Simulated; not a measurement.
# GdCuPb (P6_3/mmc): the equilibrium volume, part 2 of 2

At what volume is GdCuPb (P6_3/mmc) free of pressure?

DFT PBEsol, scalar-relativistic, plane waves, PAW. Earlier steps stand in the parts before.

## (3) Full relaxation

input.yaml

```yaml
crystal:
  lattice:
    - [4.59834682, 0.0, 0.0]
    - [-2.29917341, 3.98228516, 0.0]
    - [0.0, 0.0, 7.61940763]
  atoms:
    - { symbol: Cu, position: [0.3333333333, 0.6666666667, 0.25] }
    - { symbol: Cu, position: [0.6666666667, 0.3333333333, 0.75] }
    - { symbol: Gd, position: [0.0, 0.0, 0.5], spin: 7.71 }
    - { symbol: Gd, position: [0.0, 0.0, 0.0], spin: 7.71 }
    - { symbol: Pb, position: [0.3333333333, 0.6666666667, 0.75] }
    - { symbol: Pb, position: [0.6666666667, 0.3333333333, 0.25] }
basis:
  ecutwfc: 420
kpoints:
  mp_grid: { grid: [9, 9, 4] }
hamiltonian:
  xc: pbesol
scf:
  occupations: { method: gaussian, width: 0.05 }
  lower_state_search: "off"
output:
  forces: true
  stress: true
  eigenvalues: true
  populations: true
  hubbard: { sites: [{ species: Gd, l: f }] }
magnetization:
  spin_polarized: true
relax:
  adjacent_minimum: "off"
  f_tol: 0.005
  max_steps: 80
  cell: { stress_tol: 0.05 }
```

On the command line:

```console
$ dft run input.yaml --threads 8 --pin off --max-ram 14336MiB --backend cpu --events-out ev --progress --plain --runs-dir out
```

Output:

```text
Warning: RAYON_NUM_THREADS=8 ignored (pool sized by the plan → 8); use --threads N
Gd: projections on atomic orbitals take those of the free atom [Kr 4d10] 4f7 5s2 5p6 5d1 6s2, of charge +0.00 (hamiltonian.pseudopotentials.projection_atoms); the dataset's partial waves leave at most 2.5e-4 of an orbital's norm unspanned inside its sphere
Engine: dft, aarch64-unknown-linux-gnu
Pseudopotentials: kind: paw
Pseudopotential: Cu, paw, valence charge 19, recommended cutoff 420 eV (normal), Cu.paw
Pseudopotential: Gd, paw, valence charge 18, recommended cutoff 420 eV (normal), Gd.paw
Pseudopotential: Pb, paw, valence charge 14, recommended cutoff 420 eV (normal), Pb.paw
Functional definition: PBEsol
  exchange = pbesol_x
  correlation = pbesol_c
Crystal: 6 atoms, lattice volume = 139.526 Å³
Basis set: ecut = 420 eV, 2743 PW (Γ), exchange–correlation on 64×64×108 points (8 copies of the dense FFT grid, shifted against one another)
Bands: 71, of which v1, the nominal top of the filled ones, is band 51 counted from 1 (50 counted from 0)
Symmetry: 24 space group operations
Space group: P63/mmc (ITA 194), of the structure as read, at distance tolerance 5.2e-5 Å
Magnetic group: BNS 194.263 (UNI 1493), of the structure as read, at distance tolerance 5.2e-5 Å
k-points: 36 of 324
Non-local potential: Cu, projectors of the file, l = 0: 3, l = 1: 2, l = 2: 3, l = 3: 1
Non-local potential: Gd, projectors of the file, l = 0: 3, l = 1: 2, l = 2: 2, l = 3: 3
Non-local potential: Pb, projectors of the file, l = 0: 2, l = 1: 2, l = 2: 2, l = 3: 2
PAW form: soft (Blöchl's): semilocal exchange-correlation on the pseudo side does not see the compensation charge
PAW frozen core: Cu, regenerated for the run's functional, and the local potential with it (the file was generated under x = pbe(κ = 0.804, μ = 0.2195149727645171), c = pbe(β = 0.06672455060314922))
PAW frozen core: Gd, regenerated for the run's functional, and the local potential with it (the file was generated under x = pbe(κ = 0.804, μ = 0.2195149727645171), c = pbe(β = 0.06672455060314922))
PAW frozen core: Pb, regenerated for the run's functional, and the local potential with it (the file was generated under x = pbe(κ = 0.804, μ = 0.2195149727645171), c = pbe(β = 0.06672455060314922))
PAW one-centre angular grid: Cu, 590 points (default); XC on 64 Gauss nodes
PAW one-centre angular grid: Gd, 590 points (default); XC on 64 Gauss nodes
PAW one-centre angular grid: Pb, 590 points (default); XC on 64 Gauss nodes
Initial density: superposition of atomic densities (chi_scale 0.1, normalization cell, long waves kept (reshape's long-wave potential 0.00 eV rms))
Starting moments: Σ|m| = 15.42 μB on 2 of 6 sites
Initial wavefunctions: pseudopotential atomic-orbital guess
Functional: x = pbesol(κ = 0.804, μ = 0.12345679012345678), c = pbesol(β = 0.046)
SCF iter   1: F=—  HF=-55182.280728 eV  |F-HF|=—  |Δ(HF+E_count)|=         —  Δρ=7.42e-1 (↑4.66e-1 ↓7.42e-1)  dr2=2.02e3  dr2_m=6.22e1  M=3.040 μB ∫|m|=3.152 μB  β_m=0.02  ethr=3.10e-3  ⟨swp⟩=5.8  Hψ=18696  notcnv=0  defer=15
Mixer restart at iter 1: flushing history
preconditioner: auto → Kerker (q_TF=auto, 2.589 Å⁻¹)  [metal: Δε(μ)=0.002 eV  Ē_g=11.202 eV  σ=0.050 eV  W_gap=0.02  n_scr=36 (ndim 8)  ℏωp=28.5 eV  f_vac=0.000  D(μ)=14.17/eV (n_scr^D=196)]
spin=Collinear: Kerker preconditioning applied to the charge; magnetization (m = ρ↑ − ρ↓) channel mixes plain (no charge-response kernel on spin).
SCF iter   2: F=—  HF=-55145.775045 eV  |F-HF|=—  |Δ(HF+E_count)|=    3.65e1  Δρ=1.87e-1 (↑1.87e-1 ↓1.38e-1)  dr2=1.33e2  dr2_m=8.82e0  M=11.188 μB ∫|m|=11.413 μB  β_m=0.10  ethr=3.10e-3  ⟨swp⟩=3.2  Hψ=10008  notcnv=0  defer=740
Mixer restart at iter 2: flushing history
SCF iter   3: F=—  HF=-55144.630859 eV  |F-HF|=—  |Δ(HF+E_count)|=    1.14e0  Δρ=1.92e-1 (↑1.28e-1 ↓1.92e-1)  dr2=7.28e0  dr2_m=3.21e1  M=15.464 μB ∫|m|=15.620 μB  β_m=0.24  ethr=3.10e-3  ⟨swp⟩=3.3  Hψ=10009  notcnv=0  defer=612
Mixer restart at iter 3: flushing history
SCF iter   4: F=—  HF=-55143.191347 eV  |F-HF|=—  |Δ(HF+E_count)|=    1.44e0  Δρ=1.50e-1 (↑9.94e-2 ↓1.50e-1)  dr2=5.72e0  dr2_m=1.94e1  M=15.289 μB ∫|m|=15.435 μB  β_m=0.42  ethr=3.10e-3  ⟨swp⟩=2.2  Hψ=9038  notcnv=0  defer=562
Mixer restart at iter 4: flushing history
SCF iter   5: F=—  HF=-55141.263812 eV  |F-HF|=—  |Δ(HF+E_count)|=    1.93e0  Δρ=7.42e-2 (↑5.93e-2 ↓7.42e-2)  dr2=4.41e0  dr2_m=5.19e0  M=14.352 μB ∫|m|=14.504 μB  β_m=1.00  ethr=3.10e-3  ⟨swp⟩=2.3  Hψ=9210  notcnv=0  defer=564
SCF iter   6: F=—  HF=-55140.340709 eV  |F-HF|=—  |Δ(HF+E_count)|=   9.23e-1  Δρ=1.65e-2 (↑1.47e-2 ↓1.65e-2)  dr2=2.48e0  dr2_m=2.71e-2  M=14.031 μB ∫|m|=14.151 μB  β_m=0.30  ethr=3.10e-3  ⟨swp⟩=2.1  Hψ=9286  notcnv=0  defer=567
Mixer restart at iter 6: flushing history
spin-set hold released at iteration 6 (site moments contracting): the magnetisation degrees of freedom join the quasi-Newton model from the next iteration; the mixer history was flushed
SCF iter   7: F=—  HF=-55142.938952 eV  |F-HF|=—  |Δ(HF+E_count)|=    2.60e0  Δρ=2.59e-2 (↑1.05e-2 ↓2.59e-2)  dr2=1.10e0  dr2_m=2.22e-1  M=14.204 μB ∫|m|=14.437 μB  β_m=0.65  ethr=2.43e-3  ⟨swp⟩=2.0  Hψ=6677  notcnv=0  defer=567
SCF iter   8: F=—  HF=-55153.361377 eV  |F-HF|=—  |Δ(HF+E_count)|=    1.04e1  Δρ=4.00e-1 (↑8.67e-2 ↓4.00e-1)  dr2=2.83e2  dr2_m=4.62e1  M=6.837 μB ∫|m|=6.881 μB  β_m=0.35  ethr=1.08e-3  ⟨swp⟩=4.5  Hψ=14369  notcnv=0  defer=570  recentre
SCF iter   9: F=—  HF=-55145.829947 eV  |F-HF|=—  |Δ(HF+E_count)|=    7.53e0  Δρ=2.70e-2 (↑1.04e-2 ↓2.70e-2)  dr2=1.33e0  dr2_m=1.80e-1  M=14.206 μB ∫|m|=14.489 μB  β_m=0.46  ethr=1.08e-3  ⟨swp⟩=3.9  Hψ=12000  notcnv=0  defer=736
SCF iter  10: F=—  HF=-55145.881342 eV  |F-HF|=—  |Δ(HF+E_count)|=   5.14e-2  Δρ=2.34e-2 (↑3.45e-3 ↓2.34e-2)  dr2=9.45e-1  dr2_m=1.47e-1  M=14.197 μB ∫|m|=14.477 μB  β_m=0.43  ethr=1.08e-3  ⟨swp⟩=2.6  Hψ=7416  notcnv=0  defer=552
SCF iter  11: F=—  HF=-55145.827460 eV  |F-HF|=—  |Δ(HF+E_count)|=   5.39e-2  Δρ=2.13e-2 (↑5.85e-3 ↓2.13e-2)  dr2=8.47e-1  dr2_m=1.24e-1  M=14.182 μB ∫|m|=14.459 μB  β_m=0.41  ethr=9.27e-4  ⟨swp⟩=2.0  Hψ=6748  notcnv=0  defer=552
SCF iter  12: F=—  HF=-55145.764960 eV  |F-HF|=—  |Δ(HF+E_count)|=   6.25e-2  Δρ=1.76e-2 (↑3.40e-3 ↓1.76e-2)  dr2=5.42e-1  dr2_m=9.58e-2  M=14.169 μB ∫|m|=14.441 μB  β_m=0.28  ethr=8.31e-4  ⟨swp⟩=1.5  Hψ=5169  notcnv=0  defer=552
SCF iter  13: F=—  HF=-55145.713607 eV  |F-HF|=—  |Δ(HF+E_count)|=   5.14e-2  Δρ=1.40e-2 (↑2.54e-3 ↓1.40e-2)  dr2=3.29e-1  dr2_m=6.56e-2  M=14.155 μB ∫|m|=14.422 μB  β_m=0.23  ethr=5.32e-4  ⟨swp⟩=1.6  Hψ=5769  notcnv=0  defer=552
SCF iter  14: F=—  HF=-55145.678923 eV  |F-HF|=—  |Δ(HF+E_count)|=   3.47e-2  Δρ=1.01e-2 (↑1.94e-3 ↓1.01e-2)  dr2=1.72e-1  dr2_m=3.68e-2  M=14.139 μB ∫|m|=14.400 μB  β_m=0.23  ethr=3.23e-4  ⟨swp⟩=1.7  Hψ=5195  notcnv=0  defer=552
SCF iter  15: F=—  HF=-55145.651584 eV  |F-HF|=—  |Δ(HF+E_count)|=   2.73e-2  Δρ=3.14e-3 (↑9.96e-4 ↓3.14e-3)  dr2=2.37e-2  dr2_m=3.04e-3  M=14.115 μB ∫|m|=14.365 μB  β_m=0.24  ethr=1.69e-4  ⟨swp⟩=2.7  Hψ=7021  notcnv=0  defer=556
SCF iter  16: F=—  HF=-55145.647622 eV  |F-HF|=—  |Δ(HF+E_count)|=   3.96e-3  Δρ=1.06e-3 (↑4.69e-4 ↓1.06e-3)  dr2=8.02e-4  dr2_m=5.90e-4  M=14.098 μB ∫|m|=14.336 μB  β_m=0.62  ethr=2.32e-5  ⟨swp⟩=2.0  Hψ=6496  notcnv=0  defer=558
SCF iter  17: F=—  HF=-55145.648472 eV  |F-HF|=—  |Δ(HF+E_count)|=   8.50e-4  Δρ=9.85e-4 (↑2.03e-4 ↓9.85e-4)  dr2=2.08e-3  dr2_m=3.20e-4  M=14.105 μB ∫|m|=14.347 μB  β_m=0.62  ethr=7.86e-7  ⟨swp⟩=2.0  Hψ=8449  notcnv=0  defer=558
SCF iter  18: F=—  HF=-55145.648147 eV  |F-HF|=—  |Δ(HF+E_count)|=   3.25e-4  Δρ=1.42e-4 (↑6.34e-5 ↓1.42e-4)  dr2=3.32e-5  dr2_m=4.68e-6  M=14.100 μB ∫|m|=14.338 μB  β_m=0.81  ethr=7.86e-7  ⟨swp⟩=2.0  Hψ=7631  notcnv=0  defer=558
SCF iter  19: F=—  HF=-55145.648152 eV  |F-HF|=—  |Δ(HF+E_count)|=   5.24e-6  Δρ=1.08e-4 (↑1.00e-4 ↓1.08e-4)  dr2=3.44e-5  dr2_m=1.08e-6  M=14.101 μB ∫|m|=14.339 μB  β_m=0.58  ethr=3.26e-8  ⟨swp⟩=2.0  Hψ=7923  notcnv=0  defer=558
SCF iter  20: F=—  HF=-55145.648146 eV  |F-HF|=—  |Δ(HF+E_count)|=   5.57e-6  Δρ=1.11e-4 (↑1.44e-5 ↓1.11e-4)  dr2=1.75e-5  dr2_m=4.30e-6  M=14.101 μB ∫|m|=14.339 μB  β_m=0.72  ethr=3.26e-8  ⟨swp⟩=2.0  Hψ=5913  notcnv=0  defer=558
SCF iter  21: F=—  HF=-55145.648145 eV  |F-HF|=—  |Δ(HF+E_count)|=   1.63e-6  Δρ=2.43e-5 (↑4.92e-6 ↓2.43e-5)  dr2=1.07e-6  dr2_m=1.60e-7  M=14.101 μB ∫|m|=14.339 μB  β_m=0.86  ethr=1.72e-8  ⟨swp⟩=1.7  Hψ=5594  notcnv=0  defer=558
iter 22 did not close the SCF: its close was put off until two iterations running show no level that it waits for move by more than its bar (scf_convergence_deferred on its scf_iter line)
SCF iter  22: F=-55145.648144 eV  HF=-55145.648145 eV  |F-HF|=5.39e-8  |Δ(HF+E_count)|=   6.85e-8  Δρ=3.01e-6 (↑2.36e-6 ↓3.01e-6)  dr2=4.49e-8  dr2_m=2.31e-10  M=14.101 μB ∫|m|=14.339 μB  β_m=0.83  ethr=9.80e-11  ⟨swp⟩=11.7  Hψ=26898  notcnv=0
iter 23 did not close the SCF: its close was put off until two iterations running show no level that it waits for move by more than its bar (scf_convergence_deferred on its scf_iter line)
SCF iter  23: F=-55145.648145 eV  HF=-55145.648145 eV  |F-HF|=1.33e-8  |Δ(HF+E_count)|=   2.46e-9  Δρ=1.49e-6 (↑9.20e-7 ↓1.49e-6)  dr2=8.73e-9  dr2_m=1.68e-10  M=14.101 μB ∫|m|=14.339 μB  β_m=0.73  ethr=4.40e-11  ⟨swp⟩=1.7  Hψ=13101  notcnv=0
SCF iter  24: F=-55145.648145 eV  HF=-55145.648145 eV  |F-HF|=1.87e-9  |Δ(HF+E_count)|=   2.32e-9  Δρ=6.47e-7 (↑5.74e-7 ↓6.47e-7)  dr2=2.15e-9  dr2_m=2.16e-11  M=14.101 μB ∫|m|=14.339 μB  ethr=8.56e-12  ⟨swp⟩=1.8  Hψ=10825  notcnv=0
SCF 1 converged in 24 iterations: F = -55145.648145 eV  dr2 = 2.15e-9
relax step   1: F+E_penalty+E_count = -55145.64814452 eV  Δ(F+E_penalty+E_count) = +0.000e0 eV  max|allowed force component| = 2.837e-16 eV/Å  Δτ_max = 0.0000 Å  P = -2.671 GPa  Ω = 139.526 Å³  (24 SCF iters, dr2 threshold 1.00e-7 eV, accepted)
[... 22 lines left out ...]
relax step   2: F+E_penalty+E_count = -55145.68583185 eV  Δ(F+E_penalty+E_count) = -3.769e-2 eV  max|allowed force component| = 2.745e-16 eV/Å  Δτ_max = 0.0000 Å  P = +1.831 GPa  Ω = 130.717 Å³  energy of the carried Pulay correction = +2.124e-3 eV  (11 SCF iters, dr2 threshold 6.00e-7 eV, accepted)
[... 14 lines left out ...]
relax step   3: F+E_penalty+E_count = -55145.70178297 eV  Δ(F+E_penalty+E_count) = -1.595e-2 eV  max|allowed force component| = 4.318e-17 eV/Å  Δτ_max = 0.0000 Å  P = -0.043 GPa  Ω = 133.690 Å³  energy of the carried Pulay correction = +1.377e-3 eV  (8 SCF iters, dr2 threshold 6.00e-7 eV, accepted)
[... 12 lines left out ...]
relax step   4: F+E_penalty+E_count = -55145.70267497 eV  Δ(F+E_penalty+E_count) = -8.920e-4 eV  max|allowed force component| = 2.868e-16 eV/Å  Δτ_max = 0.0000 Å  P = -0.006 GPa  Ω = 133.429 Å³  energy of the carried Pulay correction = +1.431e-3 eV  (6 SCF iters, dr2 threshold 1.93e-7 eV, accepted)
[... 14 lines left out ...]
relax step   5: F+E_penalty+E_count = -55145.70295875 eV  Δ(F+E_penalty+E_count) = -2.838e-4 eV  max|allowed force component| = 2.961e-16 eV/Å  Δτ_max = 0.0000 Å  P = +0.006 GPa  Ω = 133.209 Å³  energy of the carried Pulay correction = +1.476e-3 eV  (9 SCF iters, dr2 threshold 4.59e-8 eV, accepted)
[... 14 lines left out ...]
relax step   6: F+E_penalty+E_count = -55145.70149319 eV  Δ(F+E_penalty+E_count) = +1.466e-3 eV  max|allowed force component| = 2.961e-16 eV/Å  Δτ_max = 0.0000 Å  P = +0.007 GPa  Ω = 133.209 Å³  stress off target by 3.69e-2 GPa  SCF on the basis re-selected at this cell (its energy is not comparable with the rows above)  (8 SCF iters)
basis re-selected at this cell: Δ(F+E_penalty+E_count) = +1.466e-3 eV, ΔP = +0.001 GPa vs the last step (what re-selecting the basis moved, of the pressure what is left beyond the Pulay correction that the steps carried, after the strain that the cell walked since its last selection, with what the two solves' SCF thresholds leave and, on support functions, any second-order correction that the steps lacked; it is no measure of the basis error at this ecutwfc). The dense FFT grid was sized anew with the basis: this SCF ran on 32×32×50 points, the steps before it on 32×32×54, so part of this shift can come from that change (see relax.cell in the input reference). This SCF's stress stands 3.69e-2 GPa from its target on what of the cell is left free (relax.cell.stress_tol is 5.00e-2 GPa) and its largest allowed force component is 2.96e-16 eV/Å (relax.f_tol is 5.00e-3 eV/Å): within both
SCF converged after 8 iterations
Magnetization: 14.2418 μB (58.1209 up, 43.8791 down)
Absolute magnetization: 14.4419 μB (∫|ρ↑−ρ↓|, with the PAW one-centre terms)
Spin contamination: 0.0693 ħ² per cell (⟨S²⟩ above its minimum at these occupations)
Per-site moments (μB) at R_I (Å): [(0.009122423361629278, 1.0894322297247139), (0.00912242336163004, 1.0894322297247139), (7.011018172404814, 1.3272098832392234), (7.011018172404817, 1.3272098832392236), (-0.016903259660574644, 1.0894322297247139), (-0.016903259660573773, 1.0894322297247139)]
Free energy (F): -55145.701493 eV
Harris-Foulkes:  -55145.701493 eV  (|F-HF|=1.46e-11)
Internal energy: -55145.699362 eV  (E = F + TS)
E sigma→0 (E₀):  -55145.700427 eV
Entropy (-TS):   -0.002132 eV (-0.355 meV/atom)
Fermi energy:    14.067690 eV
--- Per-component energies (eV) ---
  E_band       = -801.410475
  E_kinetic    = 1995.554054
  E_local      = -15695.331515  (includes V_loc(G=0)·N_el)
  E_nonlocal   = 2079.938757
  E_hartree    = 6815.116273
  E_xc         = -1078.046154
  E_vxc        = -1000.276439  (∫ρ·V_xc dr)
  E_paw        = -36475.611863  (= ΣΔE_a)
  E_vpaw       = -1811.528452  (= ΣTr[D̂ρ^β])
  E_aug_tail   = 0.000614  (compensation charges beyond the density's cutoff)
  E_ewald      = -12789.178507
  E_core_change = 1.858979  (= ΣΔE_core)
  E_smearing   = -0.002132  (= −TS)
  E_closure    = 0.000000  (closes the sum)
  Σ components = -55145.701493   (vs F -55145.701493, Δ=0.00e0)
--- Forces (eV/Å), atoms counted from 1 ---
  atom   1  Cu    -0.00000000    -0.00000000    -0.00000000
  atom   2  Cu     0.00000000     0.00000000     0.00000000
  atom   3  Gd    -0.00000000    -0.00000000     0.00000000
  atom   4  Gd     0.00000000    -0.00000000    -0.00000000
  atom   5  Pb    -0.00000000    -0.00000000    -0.00000000
  atom   6  Pb     0.00000000     0.00000000     0.00000000
  max |Σ_I F_I| component: 1.85e-17 eV/Å
--- Stress (GPa, compression-positive) ---
       -0.007760      -0.000000      -0.000000
        0.000000      -0.007760      -0.000000
       -0.000000      -0.000000       0.036910
  P = ⅓ Tr σ = 0.0071 GPa (0.071 kbar)
--- Band table (eV; the first three rows and the last of 72) ---
  k-point 0 ↑: bands = ["-98.3386", "-98.3386", "-55.9149", "-55.9149", "-55.9149", "-55.9149", "-55.7754", "-55.7754", "-31.0681", "-31.0506", "-8.7579", "-8.5094", "-8.5094", "-8.4695", "-8.4695", "-8.3943", "-2.4784", "-2.4784", "-2.4439", "-2.4439", "-2.4276", "-2.4276", "-2.4056", "-2.3932", "-2.3714", "-2.3714", "3.7252", "5.2037", "9.4248", "9.4248", "9.4420", "9.4769", "9.4769", "9.4881", "9.4965", "9.5067", "9.5108", "9.5108", "9.5192", "9.5211", "9.5253", "9.5253", "9.7806", "10.2650", "10.2650", "10.6891", "10.6891", "10.9964", "10.9964", "11.0293", "11.2667", "11.2667", "11.4815", "12.9066", "12.9066", "13.7528", "14.7044", "14.7044", "15.1335", "15.8057", "15.8057", "15.8489", "15.8489", "16.0487", "16.0713", "17.2150", "17.2150", "18.6320", "18.6320", "18.6340", "19.2941"]
[... 3 lines left out ...]
--- Relaxed structure (5 steps of the walk, 5 accepted, 1 SCFs on fresh bases) ---
  F+E_penalty+E_count = -55145.70149319 eV   max|allowed force component| = 2.961e-16 eV/Å   (the final SCF, on the basis selected at the relaxed cell)
  cell:  # Å, volume = 133.2086 Å³
    - [4.574429026148493, 1.4229048754832974e-35, 1.4229048754832974e-35]
    - [-2.2872145130742463, 3.961571744453505, 7.076031018381994e-34]
    - [2.3577369631954436e-35, 1.3674874386533572e-33, 7.35068354978844]
  atoms:
    - { symbol: Cu, position: [0.3333333333333333, 0.6666666666666666, 0.24999999999999997] }
    - { symbol: Cu, position: [0.6666666666666666, 0.3333333333333333, 0.7499999999999999] }
    - { symbol: Gd, position: [2.926287947370646e-34, -4.2988828253952716e-35, 0.49999999999999994] }
    - { symbol: Gd, position: [3.2890061857633717e-34, 2.955481942459249e-35, -8.425545387562871e-36] }
    - { symbol: Pb, position: [0.3333333333333333, 0.6666666666666666, 0.7499999999999999] }
    - { symbol: Pb, position: [0.6666666666666666, 0.3333333333333333, 0.24999999999999997] }
--- Löwdin populations: 6 sites ---
  site symbol       q [e]    m [muB]
     0     Cu     18.4105     0.0023
     1     Cu     18.4105     0.0023
     2     Gd     17.7940     7.1777
     3     Gd     17.7940     7.1777
     4     Pb     14.6247    -0.0595
     5     Pb     14.6247    -0.0595
  spilling = 0.003348 (of n_electrons = 102.000000)
--- Occupation matrices: 2 shells (Löwdin-built; ε = 2.00e-2, provisional) ---
  Gd2 f_4F: site group D3d (-3m)
  Gd2 f_4F up     Tr n = 6.9951  λ = 0.999 0.999 0.999 0.999 1.000 1.000 1.000  [7× z3 0.14 Eu(0.57)]
  Gd2 f_4F dn     Tr n = 0.1520  λ = 0.007 0.010 0.016 0.016 0.033 0.035 0.035  [7× z3 0.14 Eu(0.57)]
  Gd3 f_4F: site group D3d (-3m)
  Gd3 f_4F up     Tr n = 6.9951  λ = 0.999 0.999 0.999 0.999 1.000 1.000 1.000  [7× z3 0.14 Eu(0.57)]
  Gd3 f_4F dn     Tr n = 0.1520  λ = 0.007 0.010 0.016 0.016 0.033 0.035 0.035  [7× z3 0.14 Eu(0.57)]
  Tr n, λ and their labels are of the run-group-symmetrised matrices; stabiliser: 24 of 48 elements of G0×{1,Θ} (closed), max defect 6.1e-15 at τ = 4.2e-3
```

Wall time 60 s (8 threads of Arm Neoverse V1, shared host); peak memory 1.1 GiB.

How the relaxation went:

```tsv
step	energy from step 1 (meV/atom)	largest force component (eV/Å)	pressure (GPa)	volume (Å³/atom)
1	0.0	0.000	-2.67	23.254
2	-6.3	0.000	1.83	21.786
3	-8.9	0.000	-0.04	22.282
4	-9.1	0.000	-0.01	22.238
5	-9.1	0.000	0.01	22.201
6	-8.9	0.000	0.01	22.201
```

Step 1 is the start. Step 6 repeats the geometry before it on a plane-wave basis chosen anew for the final cell, which shifts the energy by +0.2 meV/atom.

This gives: volume 22.201 Å³/atom, pressure 0.01 GPa, no gap, spin moments in the atoms' spheres Gd 7.01 μB.

## (4) The cell, before and after

How the cell compares, before and after:

| cell as typed | before | after | change |
| --- | --- | --- | --- |
| a (Å) | 4.598 | 4.574 | -0.5 % |
| b (Å) | 4.598 | 4.574 | -0.5 % |
| c (Å) | 7.619 | 7.351 | -3.5 % |
| volume (Å³/atom) | 23.254 | 22.201 | -4.5 % |
| shortest distance (Å) | 2.655 | 2.641 | -0.5 % |
| space group | P6_3/mmc | P6_3/mmc | same |

## (5) What came out

What follows sums up all 2 parts. Changes of volume or cell count from the first structure of part 1.

| quantity | value |
| --- | --- |
| volume | 22.201 Å³/atom |
| pressure | 0.01 GPa |
| conventional cell | a = 4.574 Å, b = 4.574 Å, c = 7.351 Å, α = 90.00°, β = 90.00°, γ = 120.00° |
| gap on the mesh | none (metal) |
| spin moments in spheres | Gd 7.01 μB |

Over the 2 runs shown the cell moved from 23.25 to 22.20 Å³/atom, a change of -4.5 %, where the pressure is zero within 0.01 GPa. Spin–orbit coupling is left out, though the cell holds Pb; in elements this heavy it can shift levels and gaps by tenths of an eV. No U acts on the 4f shell, so its levels can lie too near the Fermi level.
